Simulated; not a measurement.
# ClFGaHSe: single points with varied inputs

How do the results and run time of ClFGaHSe respond when the settings are drawn wide?

The runs use an electronic-structure code, Gaussian basis; the settings change from run to run.

## (1) The molecule

The geometry comes from an earlier relaxation with PBE0-D4 in a triple-zeta def2 set; it is a stationary point.

5 atoms, charge 0, spin multiplicity 1.

Atoms are counted from 1 here; the program's logs count them from 0.

Bond lengths: F1–Ga2 1.742 Å, Ga2–Cl3 2.121 Å, Ga2–Se4 2.293 Å, Se4–H5 1.470 Å. Angles: F1–Ga2–Cl3 116.2°, F1–Ga2–Se4 118.4°, Cl3–Ga2–Se4 125.4°, Ga2–Se4–H5 90.4°.

## (2) wPBEh/def2-mTZVPP

Options: atoms shaken by 0.08 Å, a point charge of 1.00 e beside it.

in.yaml

```yaml
crystal:
  periodic: [false, false, false]
  atoms:
    - {symbol: F, position_ang: [-0.607070, -1.706068, 1.484732]}
    - {symbol: Ga, position_ang: [0.083914, -0.401756, 0.583021]}
    - {symbol: Cl, position_ang: [2.148705, -0.311555, 0.450805]}
    - {symbol: Se, position_ang: [-1.337578, 0.798307, -0.981776]}
    - {symbol: H, position_ang: [-0.209297, 1.578663, -1.468597]}
basis:
  gaussian: {orbitals: def2-mTZVPP, point_charges: [{charge: 1.00, position_ang: [6.120, 0.852, -0.321]}]}
hamiltonian: {xc: {name: wPBEh}}
```

On the command line:

```sh
$ dft run in.yaml --threads 4 --pin off --events-out ev --progress --plain --max-ram 10444MiB
```

The program printed:

```text
Functional definition: wPBEh
  name "wPBEh"
  cite "Heyd, Scuseria & Ernzerhof, J. Chem. Phys. 118, 8207 (2003) doi:10.1063/1.1564060"
  cite "Krukau, Vydrov, Izmaylov & Scuseria, J. Chem. Phys. 125, 224106 (2006) doi:10.1063/1.2404663"
  cite "Heyd & Scuseria, J. Chem. Phys. 120, 7274 (2004) doi:10.1063/1.1668634"
  cite "Ernzerhof & Perdew, J. Chem. Phys. 109, 3313 (1998) doi:10.1063/1.476928"
  cite "Perdew, Burke & Ernzerhof, Phys. Rev. Lett. 77, 3865 (1996) doi:10.1103/PhysRevLett.77.3865"
  parent pbe
  parameter a = 0.25
  parameter omega = 0.11/bohr
  exchange = wpbe_x - a*pbe_x_sr(omega) + a*exact_x_sr(omega)
  correlation = pbe_c
1156 factors; integrals over basis functions are off by at most 5.6e-4 eV
70 factors; integrals over basis functions are off by at most 5.4e-7 eV
mean field evaluation 1: about -132964.3983 eV, gradient 4.7e1 eV
mean field evaluation 2: about -132952.6877 eV, gradient 1.0e2 eV
mean field evaluation 4: about -132967.5371 eV, gradient 4.8e0 eV
mean field evaluation 8: about -132967.5901 eV, gradient 3.8e-1 eV
mean field evaluation 16: about -132967.5905 eV, gradient 8.1e-5 eV
mean field -132967.59049045 eV, -4886.4688218542 hartree, gradient 8.1e-5 eV, S^2 0.000000; 0 other end points of the search recorded, 0 dependent functions left out
reference -132967.59052503 eV, -4886.4688231249 hartree; 46, 46 occupied and 82, 82 virtual orbitals, 1156 factors
Total energy: -132967.59052503 eV, -4886.4688231249 hartree
```

It took 1.6 s on 4 threads of AMD EPYC 7B13, shared host.

## (3) revPBE0/ANO-RCC-VTZP

Set apart from the defaults: charge -1, multiplicity 2, a grid of angular degree 11, high accuracy.

in.yaml

```yaml
crystal:
  periodic: [false, false, false]
  atoms:
    - {symbol: F, position_ang: [-0.629867, -1.717362, 1.391217]}
    - {symbol: Ga, position_ang: [0.060254, -0.463724, 0.397761]}
    - {symbol: Cl, position_ang: [2.162144, -0.214647, 0.532078]}
    - {symbol: Se, position_ang: [-1.341893, 0.770767, -0.931988]}
    - {symbol: H, position_ang: [-0.200638, 1.551268, -1.430468]}
basis:
  gaussian: {orbitals: ANO-RCC-VTZP, final_grid: {core_spheres: 5, valence_spheres: 4, degree: 11}}
total_charge: -1
magnetization: {spin_polarized: true, initial_magnetization: 1}
hamiltonian: {xc: {name: revPBE0}}
accuracy: high
```

Launched as before.

The program printed, shortened:

```text
Functional definition: revPBE0
  name "revPBE0"
  cite "Zhang & Yang, Phys. Rev. Lett. 80, 890 (1998) doi:10.1103/PhysRevLett.80.890"
  cite "Adamo & Barone, J. Chem. Phys. 110, 6158 (1999) doi:10.1063/1.478522"
  cite "Perdew, Burke & Ernzerhof, Phys. Rev. Lett. 77, 3865 (1996) doi:10.1103/PhysRevLett.77.3865"
[...]
2925 factors; integrals over basis functions are off by at most 4.4e-9 eV
[...]
mean field -134308.49657527 eV, -4935.7462115723 hartree, gradient 6.8e-8 eV, S^2 0.752863; 4 other end points of the search recorded, 0 dependent functions left out
reference -134308.49657903 eV, -4935.7462117106 hartree; 47, 46 occupied and 117, 118 virtual orbitals, 2925 factors
Total energy: -134308.49657903 eV, -4935.7462117106 hartree
Relativity: scalar
```

It took 47 s on 4 threads of AMD EPYC 7B13, shared host; peak memory 1.2 GiB.

⟨S²⟩ 0.753.

## (4) PBE-QIDH/aug-cc-pVTZ

Set apart from the defaults: a point charge of 0.50 e beside it.

Edit in.yaml of step 3 so:

```diff
@@ -9,6 +9,4 @@
 basis:
-  gaussian: {orbitals: ANO-RCC-VTZP, final_grid: {core_spheres: 5, valence_spheres: 4, degree: 11}}
-total_charge: -1
-magnetization: {spin_polarized: true, initial_magnetization: 1}
-hamiltonian: {xc: {name: revPBE0}}
-accuracy: high
+  gaussian: {orbitals: aug-cc-pVTZ, point_charges: [{charge: 0.50, position_ang: [5.290, 0.980, -0.155]}]}
+hamiltonian: {xc: {name: PBE-QIDH}}
+output: {forces: true}
```

The command is unchanged.

The program printed, shortened:

```text
Functional definition: PBE-QIDH
  name "PBE-QIDH"
  cite "Brémond, Sancho-García, Pérez-Jiménez & Adamo, J. Chem. Phys. 141, 031101 (2014) doi:10.1063/1.4890314"
  cite "Perdew, Burke & Ernzerhof, Phys. Rev. Lett. 77, 3865 (1996) doi:10.1103/PhysRevLett.77.3865"
[...]
1453 factors; integrals over basis functions are off by at most 6.8e-4 eV
[...]
mean field -132940.39806551 eV, -4885.4695186691 hartree, gradient 3.1e-6 eV, S^2 0.000000; 0 other end points of the search recorded, 0 dependent functions left out
24 core orbitals not correlated: weight in the atoms' cores, before any rotation towards them, 1.000 or more for the frozen orbitals, at most 0.000 for the correlated occupied ones
reference -132940.39808259 eV, -4885.4695192970 hartree; 22, 22 occupied and 191, 191 virtual orbitals, 1453 factors
second order -25.68194880 eV of doubles, -0.00000000 eV of singles
[...]
Total energy: -132948.95873219 eV, -4885.7841173672 hartree
Atom 0 at    -0.629867    -1.717362     1.391217 Å, force     0.305263     0.343707    -0.253320 eV/Å
Atom 1 at     0.060254    -0.463724     0.397761 Å, force    -0.656432    -0.192396     0.060286 eV/Å
Atom 2 at     2.162144    -0.214647     0.532078 Å, force     0.205023     0.016156     0.016935 eV/Å
Atom 3 at    -1.341893     0.770767    -0.931988 Å, force     0.417649    -0.009380     0.077971 eV/Å
Atom 4 at    -0.200638     1.551268    -1.430468 Å, force    -0.203818    -0.126105     0.078097 eV/Å
Dipole moment:    -0.287453     0.313385    -0.320044 e Å
```

Wall time 16 s (4 threads of AMD EPYC 7B13, shared host); peak memory 0.87 GiB.

Largest force 0.687 eV/Å, dipole 2.56 D.

## (5) B3LYP/def2-SVPD

Edit in.yaml of step 4 so:

```diff
@@ -9,4 +9,4 @@
 basis:
-  gaussian: {orbitals: aug-cc-pVTZ, point_charges: [{charge: 0.50, position_ang: [5.290, 0.980, -0.155]}]}
-hamiltonian: {xc: {name: PBE-QIDH}}
+  gaussian: {orbitals: def2-SVPD}
+hamiltonian: {xc: {name: B3LYP}}
 output: {forces: true}
```

The command is unchanged.

The program printed, shortened:

```text
Functional definition: B3LYP
  name "B3LYP"
  cite "Stephens, Devlin, Chabalowski & Frisch, J. Phys. Chem. 98, 11623 (1994) doi:10.1021/j100096a001"
  cite "Becke, Phys. Rev. A 38, 3098 (1988) doi:10.1103/PhysRevA.38.3098"
  cite "Lee, Yang & Parr, Phys. Rev. B 37, 785 (1988) doi:10.1103/PhysRevB.37.785"
  cite "Vosko, Wilk & Nusair, Can. J. Phys. 58, 1200 (1980) doi:10.1139/p80-159"
[...]
1297 factors; integrals over basis functions are off by at most 8.7e-4 eV
[...]
mean field -132969.60959607 eV, -4886.5430226169 hartree, gradient 5.2e-5 eV, S^2 0.000000; 0 other end points of the search recorded, 0 dependent functions left out
[...]
reference -132969.60986662 eV, -4886.5430325597 hartree; 46, 46 occupied and 91, 91 virtual orbitals, 1297 factors
Total energy: -132969.60986662 eV, -4886.5430325597 hartree
Atom 0 at    -0.629867    -1.717362     1.391217 Å, force    -0.257464    -0.462510     0.366059 eV/Å
Atom 1 at     0.060254    -0.463724     0.397761 Å, force    -0.150491     0.227997    -0.227298 eV/Å
Atom 2 at     2.162144    -0.214647     0.532078 Å, force     0.604034     0.059031     0.049710 eV/Å
Atom 3 at    -1.341893     0.770767    -0.931988 Å, force    -0.303206     0.072472    -0.115361 eV/Å
Atom 4 at    -0.200638     1.551268    -1.430468 Å, force     0.107127     0.103010    -0.073109 eV/Å
Dipole moment:    -0.074518     0.364832    -0.335605 e Å
```

Wall time 2.4 s (4 threads of AMD EPYC 7B13, shared host).

Largest force 0.644 eV/Å, dipole 2.41 D.

## (6) wB97M-V/aug-cc-pVTZ

Options: density fitting with cc-pVTZ-jkfit, high accuracy.

Edit in.yaml of step 5 so:

```diff
@@ -9,4 +9,4 @@
 basis:
-  gaussian: {orbitals: def2-SVPD}
-hamiltonian: {xc: {name: B3LYP}}
-output: {forces: true}
+  gaussian: {orbitals: aug-cc-pVTZ, fitting: {mean_field: cc-pVTZ-jkfit}}
+hamiltonian: {xc: {name: wB97M-V}}
+accuracy: high
```

The command is unchanged.

The program printed, shortened:

```text
Functional definition: wB97M-V
  name "wB97M-V"
  cite "Mardirossian & Head-Gordon, J. Chem. Phys. 144, 214110 (2016) doi:10.1063/1.4952647"
  cite "Becke, J. Chem. Phys. 107, 8554 (1997) doi:10.1063/1.475007"
  cite "Vydrov & Van Voorhis, J. Chem. Phys. 133, 244103 (2010) doi:10.1063/1.3521275"
  # Of w^i u^j: cxij and so on, Table III.
[...]
  gx(w, u) = 1 - cx + cx01*u + cx10*w
  gss(w, u) = css00 + css04*u^4 + css10*w + css20*w^2 + css43*w^4*u^3
  gos(w, u) = cos00 + cos10*w + (cos20 + cos21*u)*w^2 + (cos60 + cos61*u)*w^6
[...]
      + integral(e_c_pw_mod_opposite_spin*gos(b97_w_opposite, b97_u_opposite)) + vv10(b, c)
644 factors; integrals over basis functions are off by at most 8.4e-1 eV
644 factors; integrals over basis functions are off by at most 6.1e-3 eV
[...]
mean field -132983.57745167 eV, -4887.0563318426 hartree, gradient 1.8e-8 eV, S^2 0.000000; 0 other end points of the search recorded, 0 dependent functions left out
reference -132983.57745941 eV, -4887.0563321272 hartree; 46, 46 occupied and 191, 191 virtual orbitals, 644 factors
Total energy: -132983.57745941 eV, -4887.0563321272 hartree
```

Wall time 35 s (4 threads of AMD EPYC 7B13, shared host); peak memory 1.2 GiB.

## (7) PBE0/aug-cc-pVTZ

This run has charge -1, multiplicity 2, D4 dispersion.

Edit in.yaml of step 6 so:

```diff
@@ -9,4 +9,6 @@
 basis:
-  gaussian: {orbitals: aug-cc-pVTZ, fitting: {mean_field: cc-pVTZ-jkfit}}
-hamiltonian: {xc: {name: wB97M-V}}
-accuracy: high
+  gaussian: {orbitals: aug-cc-pVTZ}
+total_charge: -1
+magnetization: {spin_polarized: true, initial_magnetization: 1}
+hamiltonian: {xc: {name: PBE0}, dispersion: d4}
+output: {forces: true}
```

The command is unchanged.

The program printed, shortened:

```text
Functional definition: PBE0
  name "PBE0"
  cite "Adamo & Barone, J. Chem. Phys. 110, 6158 (1999) doi:10.1063/1.478522"
  cite "Perdew, Burke & Ernzerhof, Phys. Rev. Lett. 77, 3865 (1996) doi:10.1103/PhysRevLett.77.3865"
  parent pbe
[...]
1604 factors; their error is unknown
[...]
mean field -132970.36227451 eV, -4886.5706830396 hartree, gradient 3.5e-5 eV, S^2 0.751934; 9 other end points of the search recorded, 0 dependent functions left out
[...]
reference -132970.36231023 eV, -4886.5706843521 hartree; 47, 46 occupied and 190, 191 virtual orbitals, 1604 factors
Total energy: -132970.49650952 eV, -4886.5756160850 hartree
Atom 0 at    -0.629867    -1.717362     1.391217 Å, force    -0.570277    -1.031455     0.816935 eV/Å
Atom 1 at     0.060254    -0.463724     0.397761 Å, force    -0.181199    -0.083756     0.043699 eV/Å
Atom 2 at     2.162144    -0.214647     0.532078 Å, force     1.818133     0.197801     0.131767 eV/Å
Atom 3 at    -1.341893     0.770767    -0.931988 Å, force    -1.033241     0.931711    -0.999441 eV/Å
Atom 4 at    -0.200638     1.551268    -1.430468 Å, force    -0.033416    -0.014300     0.007040 eV/Å
Dipole moment:    -0.069003     0.114367    -0.112935 e Å
```

Wall time 23 s (4 threads of AMD EPYC 7B13, shared host); peak memory 1.4 GiB.

Largest force 1.834 eV/Å, ⟨S²⟩ 0.752.

## (8) CAM-B3LYP/x2c-TZVPPall

Set apart from the defaults: high accuracy.

Edit in.yaml of step 7 so:

```diff
@@ -9,6 +9,4 @@
 basis:
-  gaussian: {orbitals: aug-cc-pVTZ}
-total_charge: -1
-magnetization: {spin_polarized: true, initial_magnetization: 1}
-hamiltonian: {xc: {name: PBE0}, dispersion: d4}
-output: {forces: true}
+  gaussian: {orbitals: x2c-TZVPPall}
+hamiltonian: {xc: {name: CAM-B3LYP}}
+accuracy: high
```

Launched as before.

The program printed, shortened:

```text
Functional definition: CAM-B3LYP
  name "CAM-B3LYP"
  cite "Yanai, Tew & Handy, Chem. Phys. Lett. 393, 51 (2004) doi:10.1016/j.cplett.2004.06.011"
  cite "Iikura, Tsuneda, Yanai & Hirao, J. Chem. Phys. 115, 3540 (2001) doi:10.1063/1.1383587"
  cite "Becke, Phys. Rev. A 38, 3098 (1988) doi:10.1103/PhysRevA.38.3098"
  cite "Lee, Yang & Parr, Phys. Rev. B 37, 785 (1988) doi:10.1103/PhysRevB.37.785"
  cite "Vosko, Wilk & Nusair, Can. J. Phys. 58, 1200 (1980) doi:10.1139/p80-159"
[...]
  # Exact exchange under (alpha + beta erf(omega r))/r, Becke's under what is left of 1/r.
[...]
2811 factors; integrals over basis functions are off by at most 4.1e-8 eV
480 factors; integrals over basis functions are off by at most 1.7e-9 eV
[...]
mean field -134325.76062977 eV, -4936.3806538733 hartree, gradient 2.0e-8 eV, S^2 0.000000; 0 other end points of the search recorded, 0 dependent functions left out
reference -134325.76064774 eV, -4936.3806545335 hartree; 46, 46 occupied and 137, 137 virtual orbitals, 2811 factors
Total energy: -134325.76064774 eV, -4936.3806545335 hartree
Relativity: scalar
```

It took 7.5 s on 4 threads of AMD EPYC 7B13, shared host; peak memory 1.1 GiB.

## (9) wB97M-V/cc-pVDZ

Options: atoms shaken by 0.15 Å.

in.yaml

```yaml
crystal:
  periodic: [false, false, false]
  atoms:
    - {symbol: F, position_ang: [-0.710730, -1.644165, 1.454378]}
    - {symbol: Ga, position_ang: [0.112865, -0.407526, 0.595008]}
    - {symbol: Cl, position_ang: [2.292015, 0.012176, 0.751913]}
    - {symbol: Se, position_ang: [-1.295604, 0.578903, -0.845193]}
    - {symbol: H, position_ang: [-0.071672, 1.385348, -1.158289]}
basis:
  gaussian: {orbitals: cc-pVDZ}
hamiltonian: {xc: {name: wB97M-V}}
output: {forces: true}
```

Launched as before.

The program printed, shortened:

```text
Functional definition: wB97M-V
  name "wB97M-V"
  cite "Mardirossian & Head-Gordon, J. Chem. Phys. 144, 214110 (2016) doi:10.1063/1.4952647"
  cite "Becke, J. Chem. Phys. 107, 8554 (1997) doi:10.1063/1.475007"
  cite "Vydrov & Van Voorhis, J. Chem. Phys. 133, 244103 (2010) doi:10.1063/1.3521275"
  # Of w^i u^j: cxij and so on, Table III.
[...]
  gx(w, u) = 1 - cx + cx01*u + cx10*w
  gss(w, u) = css00 + css04*u^4 + css10*w + css20*w^2 + css43*w^4*u^3
  gos(w, u) = cos00 + cos10*w + (cos20 + cos21*u)*w^2 + (cos60 + cos61*u)*w^6
[...]
      + integral(e_c_pw_mod_opposite_spin*gos(b97_w_opposite, b97_u_opposite)) + vv10(b, c)
1017 factors; integrals over basis functions are off by at most 9.7e-4 eV
229 factors; integrals over basis functions are off by at most 1.2e-5 eV
[...]
mean field -132977.85706091 eV, -4886.8461113597 hartree, gradient 4.8e-5 eV, S^2 0.000000; 0 other end points of the search recorded, 0 dependent functions left out
[...]
reference -132977.85710385 eV, -4886.8461129376 hartree; 46, 46 occupied and 45, 45 virtual orbitals, 1017 factors
Total energy: -132977.85710385 eV, -4886.8461129376 hartree
Atom 0 at    -0.710730    -1.644165     1.454378 Å, force    -0.260950    -1.072745     0.973571 eV/Å
Atom 1 at     0.112865    -0.407526     0.595008 Å, force     1.715049     0.590496    -0.281578 eV/Å
Atom 2 at     2.292015     0.012176     0.751913 Å, force    -1.292925    -0.284083     0.017996 eV/Å
Atom 3 at    -1.295604     0.578903    -0.845193 Å, force     0.421101     0.793775    -0.505664 eV/Å
Atom 4 at    -0.071672     1.385348    -1.158289 Å, force    -0.582274    -0.027443    -0.204324 eV/Å
Dipole moment:    -0.067485     0.292713    -0.230346 e Å
```

It took 4.4 s on 4 threads of AMD EPYC 7B13, shared host.

Largest force 1.836 eV/Å, dipole 1.82 D.

## (10) B2PLYP/cc-pVTZ-DK

Options: multiplicity 3, atoms shaken by 0.15 Å.

in.yaml

```yaml
crystal:
  periodic: [false, false, false]
  atoms:
    - {symbol: F, position_ang: [-0.452100, -1.760282, 1.603551]}
    - {symbol: Ga, position_ang: [0.195073, -0.490436, 0.454073]}
    - {symbol: Cl, position_ang: [2.175471, -0.205125, 0.576959]}
    - {symbol: Se, position_ang: [-1.390033, 0.549364, -0.790613]}
    - {symbol: H, position_ang: [-0.451991, 1.502121, -1.341141]}
basis:
  gaussian: {orbitals: cc-pVTZ-DK}
magnetization: {spin_polarized: true, initial_magnetization: 2}
hamiltonian: {xc: {name: B2PLYP}}
output: {forces: true}
```

Same command.

The program printed, shortened:

```text
Functional definition: B2PLYP
  name "B2PLYP"
  cite "Grimme, J. Chem. Phys. 124, 034108 (2006) doi:10.1063/1.2148954"
  cite "Becke, Phys. Rev. A 38, 3098 (1988) doi:10.1103/PhysRevA.38.3098"
  cite "Lee, Yang & Parr, Phys. Rev. B 37, 785 (1988) doi:10.1103/PhysRevB.37.785"
[...]
1035 factors; integrals over basis functions are off by at most 9.4e-4 eV
[...]
mean field -134279.17950729 eV, -4934.6688291960 hartree, gradient 5.9e-6 eV, S^2 2.008887; 7 other end points of the search recorded, 0 dependent functions left out
24 core orbitals not correlated: weight in the atoms' cores, before any rotation towards them, 1.000 or more for the frozen orbitals, at most 0.000 for the correlated occupied ones
reference -134279.17966077 eV, -4934.6688348361 hartree; 23, 21 occupied and 117, 119 virtual orbitals, 1035 factors
second order -26.89139964 eV of doubles, -0.00000000 eV of singles
[...]
Total energy: -134286.44033867 eV, -4934.9356598276 hartree
Relativity: scalar
Atom 0 at    -0.452100    -1.760282     1.603551 Å, force    -0.040030     0.417601    -0.214441 eV/Å
Atom 1 at     0.195073    -0.490436     0.454073 Å, force    -0.258402    -3.696357     2.714869 eV/Å
Atom 2 at     2.175471    -0.205125     0.576959 Å, force     4.201605     0.748356     0.340441 eV/Å
Atom 3 at    -1.390033     0.549364    -0.790613 Å, force    -4.187584     2.251928    -2.687234 eV/Å
Atom 4 at    -0.451991     1.502121    -1.341141 Å, force     0.284411     0.278471    -0.153635 eV/Å
Dipole moment:    -0.547586     0.776444    -0.765673 e Å
```

Wall time 26 s (4 threads of AMD EPYC 7B13, shared host); peak memory 0.92 GiB.

Largest force 5.462 eV/Å, dipole 5.86 D, ⟨S²⟩ 2.009.

## (11) The runs in one table

| level | charge | multiplicity | geometry | functions | energy (eV) | time |
| --- | --- | --- | --- | --- | --- | --- |
| wPBEh/def2-mTZVPP | 0 | 1 | shaken, point charge | 128 | -132967.591 | 1.6 s |
| revPBE0/ANO-RCC-VTZP | -1 | 2 | relaxed | 164 | -134308.497 | 47 s |
| PBE-QIDH/aug-cc-pVTZ | 0 | 1 | relaxed, point charge | 237 | -132948.959 | 16 s |
| B3LYP/def2-SVPD | 0 | 1 | relaxed | 137 | -132969.610 | 2.4 s |
| wB97M-V/aug-cc-pVTZ | 0 | 1 | relaxed | 237 | -132983.577 | 35 s |
| PBE0/aug-cc-pVTZ | -1 | 2 | relaxed | 237 | -132970.497 | 23 s |
| CAM-B3LYP/x2c-TZVPPall | 0 | 1 | relaxed | 183 | -134325.761 | 7.5 s |
| wB97M-V/cc-pVDZ | 0 | 1 | shaken | 91 | -132977.857 | 4.4 s |
| B2PLYP/cc-pVTZ-DK | 0 | 3 | shaken | 164 | -134286.440 | 26 s |

## (12) Summary of results

| quantity | value |
| --- | --- |
| runs | 9 |
| quickest | wPBEh/def2-mTZVPP, 1.6 s |
| slowest | revPBE0/ANO-RCC-VTZP, 47 s |
| spread of total energies, same state and geometry | 1356.2 eV |

In words: Run time spans a factor of 29, from wPBEh/def2-mTZVPP to revPBE0/ANO-RCC-VTZP. The jobs differ in tasks and options as well as level. Total energies at one charge and spin differ by 1356 eV between levels, so only differences within one level mean anything. Some of these runs are scalar-relativistic and others not, which shifts the totals of all-electron atoms past neon by several eV an atom and more; core potentials, where a basis has them, take the core out of the total altogether. At the PBE0-D4/def2-TZVP geometry and in the same state, the sound runs without point charges leave forces up to 0.64 eV/Å (B3LYP/def2-SVPD), against 1.8 eV/Å where the atoms were moved.
